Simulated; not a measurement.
**GaHCl2 (singlet): correlated methods under varied settings at distance Cl1–Ga2 = 1.684 Å**

What do other methods and options give for GaHCl2 (singlet) at this geometry, and how long do they take?

Program: an electronic-structure code, Gaussian basis. Level of theory: the settings change from run to run. These are calculated values, not measurements.

47 further runs of the same task are left out: 12 for a known fault of the program, 3 for a mislabelled method, 29 that didn't finish, 3 set aside as unsound or not needed.

**1. What is computed**

The geometry derives from a PBE0/def2-TZVP stationary point (not a proven minimum). One bond is set to the value named and the two fragments are kept rigid. No spin-orbit coupling is included. The filled d shell of Ga may be among the frozen orbitals whatever the setting's name suggests; the logs give the count.

4 atoms, charge 0, spin multiplicity 1.

Atoms are counted from 1 here; the program's logs count them from 0.

Bond lengths: Cl1–Ga2 1.684 Å, Ga2–Cl3 2.129 Å, Ga2–H4 1.545 Å. Angles: Cl1–Ga2–Cl3 115.3°, Cl1–Ga2–H4 122.3°, Cl3–Ga2–H4 122.3°.

**2. HF/cc-pVDZ**

File in.yaml:

```yaml
crystal:
  periodic: [false, false, false]
  atoms:
    - {symbol: Cl, position_ang: [0.000000, -0.401301, 1.516860]}
    - {symbol: Ga, position_ang: [0.000000, 0.499495, 0.094039]}
    - {symbol: Cl, position_ang: [0.000000, -0.639153, -1.704473]}
    - {symbol: H, position_ang: [0.000000, 2.044661, 0.094039]}
basis:
  gaussian: {orbitals: cc-pVDZ}
magnetization: {spin_polarized: false}
hamiltonian: {xc: hf}
output: {orbitals: {seedname: orbitals}}
```

Run with:

```bash
$ dft run in.yaml --threads 1 --pin off --events-out ev --progress --plain --max-ram 2393MiB
```

Standard output:

```text
Functional definition: HF
  name "HF"
  cite "Fock, Z. Phys. 61, 126 (1930) doi:10.1007/BF01340294"
  parent pbe
  exchange = exact_x
  correlation = 0
760 factors; integrals over basis functions are off by at most 7.8e-4 eV
mean field evaluation 1: about -77355.1125 eV, gradient 1.6e1 eV
mean field evaluation 2: about -77355.1312 eV, gradient 1.6e1 eV
mean field evaluation 4: about -77355.9915 eV, gradient 1.1e0 eV
mean field evaluation 8: about -77355.9983 eV, gradient 3.2e-4 eV
mean field -77355.99834623 eV, -2842.7805054452 hartree, gradient 1.5e-5 eV, S^2 0.000000; 0 other end points of the search recorded, 0 dependent functions left out
reference -77355.99834623 eV, -2842.7805054452 hartree; 33, 33 occupied and 35, 35 virtual orbitals, 760 factors
Total energy: -77355.99834623 eV, -2842.7805054452 hartree
```

It took 3.4 s on 1 thread of Intel Xeon at 2.50GHz, shared host.

**3. CCSD on RHF/def2-SVP**

Edit in.yaml of step 2 so:

```diff
@@ -8,5 +8,4 @@
 basis:
-  gaussian: {orbitals: cc-pVDZ}
+  gaussian: {orbitals: def2-SVP}
 magnetization: {spin_polarized: false}
-hamiltonian: {xc: hf}
-output: {orbitals: {seedname: orbitals}}
+correlation: {method: ccsd, electrons: outside_noble_gas}
```

Same command.

Standard output, shortened:

```text
Functional definition: HF
  name "HF"
  cite "Fock, Z. Phys. 61, 126 (1930) doi:10.1007/BF01340294"
  parent pbe
[...]
690 factors; integrals over basis functions are off by at most 1.4e-3 eV
[...]
mean field -77342.09236228 eV, -2842.2694699607 hartree, gradient 3.1e-6 eV, S^2 0.000000; 0 other end points of the search recorded, 0 dependent functions left out
24 core orbitals not correlated: weight in the atoms' cores, before any rotation towards them, 0.786 or more for the frozen orbitals, at most 0.198 for the correlated occupied ones
reference -77342.09236228 eV, -2842.2694699607 hartree; 9, 9 occupied and 40, 40 virtual orbitals, 690 factors
second order -8.89685988 eV of doubles, -0.00000000 eV of singles
cycle   1  -9.54045248 eV  change   -6.4e-1 eV  update   5.6e-2
[...]
cycle   8  -9.74820859 eV  change   -8.2e-6 eV  update   1.3e-5
Total energy: -77351.84057087 eV, -2842.6277100186 hartree
```

Wall time 5.5 s (1 thread of Intel Xeon at 2.50GHz, shared host).

From the report: correlation -9.7482 eV; T1 0.009; largest double amplitude 0.03.

**4. CCSD(T)/cc-pVDZ**

Edit in.yaml of step 3 so:

```diff
@@ -8,4 +8,6 @@
 basis:
-  gaussian: {orbitals: def2-SVP}
-magnetization: {spin_polarized: false}
-correlation: {method: ccsd, electrons: outside_noble_gas}
+  gaussian: {orbitals: cc-pVDZ}
+magnetization: {spin_polarized: true, initial_magnetization: 0}
+hamiltonian: {xc: {name: PBE0}}
+correlation: {method: ccsd_t, electrons: valence}
+scf: {lower_state_search: full}
```

The command is unchanged.

Standard output, shortened:

```text
Functional definition: PBE0
  name "PBE0"
  cite "Adamo & Barone, J. Chem. Phys. 110, 6158 (1999) doi:10.1063/1.478522"
  cite "Perdew, Burke & Ernzerhof, Phys. Rev. Lett. 77, 3865 (1996) doi:10.1103/PhysRevLett.77.3865"
  parent pbe
[...]
760 factors; integrals over basis functions are off by at most 7.8e-4 eV
[...]
mean field -77423.14052002 eV, -2845.2479348214 hartree, gradient 3.5e-6 eV, S^2 0.000000; 0 other end points of the search recorded, 0 dependent functions left out
19 core orbitals not correlated: weight in the atoms' cores, before any rotation towards them, 1.000 or more for the frozen orbitals, at most 0.000 for the correlated occupied ones
reference -77355.50429664 eV, -2842.7623494575 hartree; 14, 14 occupied and 35, 35 virtual orbitals, 760 factors
second order -9.83144882 eV of doubles, -0.34558416 eV of singles
cycle   1  -10.44258662 eV  change   -2.8e-1 eV  update   6.5e-2
[...]
cycle   7  -10.69346672 eV  change   -1.1e-6 eV  update   3.2e-5
perturbative correction -0.26094989 eV, -0.0095897317 hartree
Total energy: -77366.45871326 eV, -2843.1649168431 hartree
```

It took 17 s on 1 thread of Intel Xeon at 2.50GHz, shared host.

From the report: ⟨S²⟩ of the determinant 0.000 (pure singlet: 0.00); correlation -10.9544 eV; T1 0.011; largest double amplitude 0.03. The orbitals are Kohn-Sham ones, so correlation energy and T1 don't compare with those on Hartree-Fock orbitals.

**5. BCCD(T)/cc-pVDZ**

Edit in.yaml of step 4 so:

```diff
@@ -9,5 +9,6 @@
   gaussian: {orbitals: cc-pVDZ}
-magnetization: {spin_polarized: true, initial_magnetization: 0}
-hamiltonian: {xc: {name: PBE0}}
-correlation: {method: ccsd_t, electrons: valence}
-scf: {lower_state_search: full}
+magnetization: {spin_polarized: false}
+hamiltonian: {xc: {name: PBE}}
+correlation: {method: bccd_t, electrons: valence}
+scf: {lower_state_search: light}
+output: {forces: true}
```

Same command.

Standard output, shortened:

```text
Functional definition: PBE
  name "PBE"
  cite "Perdew, Burke & Ernzerhof, Phys. Rev. Lett. 77, 3865 (1996) doi:10.1103/PhysRevLett.77.3865"
  parent pbe
[...]
760 factors; integrals over basis functions are off by at most 7.8e-4 eV
[...]
mean field -77419.74349473 eV, -2845.1230964444 hartree, gradient 1.8e-6 eV, S^2 0.000000; 0 other end points of the search recorded, 0 dependent functions left out
19 core orbitals not correlated: weight in the atoms' cores, before any rotation towards them, 1.000 or more for the frozen orbitals, at most 0.000 for the correlated occupied ones
reference -77355.04532712 eV, -2842.7454826387 hartree; 14, 14 occupied and 35, 35 virtual orbitals, 760 factors
second order -10.00054984 eV of doubles, -0.66923776 eV of singles
cycle   1  -10.84958791 eV  change   -2.0e-1 eV  update   6.9e-2
[...]
cycle   8  -11.08738054 eV  change   -1.6e-5 eV  update   1.5e-5
perturbative correction -0.24652569 eV, -0.0090596521 hartree
[...]
Total energy: -77366.37923336 eV, -2843.1619960106 hartree
Atom 0 at     0.000000    -0.401301     1.516860 Å, force    -0.000000   -12.219960    19.441582 eV/Å
Atom 1 at     0.000000     0.499495     0.094039 Å, force     0.000000    12.267861   -18.054002 eV/Å
Atom 2 at     0.000000    -0.639153    -1.704473 Å, force     0.000000    -0.302542    -1.048601 eV/Å
Atom 3 at     0.000000     2.044661     0.094039 Å, force    -0.000000     0.254640    -0.338979 eV/Å
Dipole moment:     0.000000     0.155414     0.375324 e Å
```

It took 29 s on 1 thread of Intel Xeon at 2.50GHz, shared host.

From the report: correlation -11.3339 eV; largest double amplitude 0.03.

**6. All runs side by side**

Where basis and cores are those of an earlier RCCSDT(Q)/cc-pVDZ run (-77365.9087 eV), and the state is the same kind, the miss against it is given.

```tsv
level	correlated	functions	energy (eV)	from RCCSDT(Q) (meV)	time
HF/cc-pVDZ		68	-77355.9983	9910.4	3.4 s
CCSD on RHF/def2-SVP	outside noble gas	73	-77351.8406		5.5 s
CCSD(T)/cc-pVDZ (on PBE0 orbitals)	valence	68	-77366.4587		17 s
BCCD(T)/cc-pVDZ (on PBE orbitals)	valence	68	-77366.3792		29 s
```

**7. Summary of results**

| quantity | value |
| --- | --- |
| runs | 4 |
| quickest | HF/cc-pVDZ, 3.4 s |
| slowest | BCCD(T)/cc-pVDZ (on PBE orbitals), 29 s |

Total energies in different bases, with other cores or another treatment of relativity can't be set against each other. BCCD(T)/cc-pVDZ (on PBE orbitals) took 8 times as long as HF/cc-pVDZ; the jobs differ in more than the method. Hartree-Fock, CASSCF and CASCI lack dynamic correlation by design.
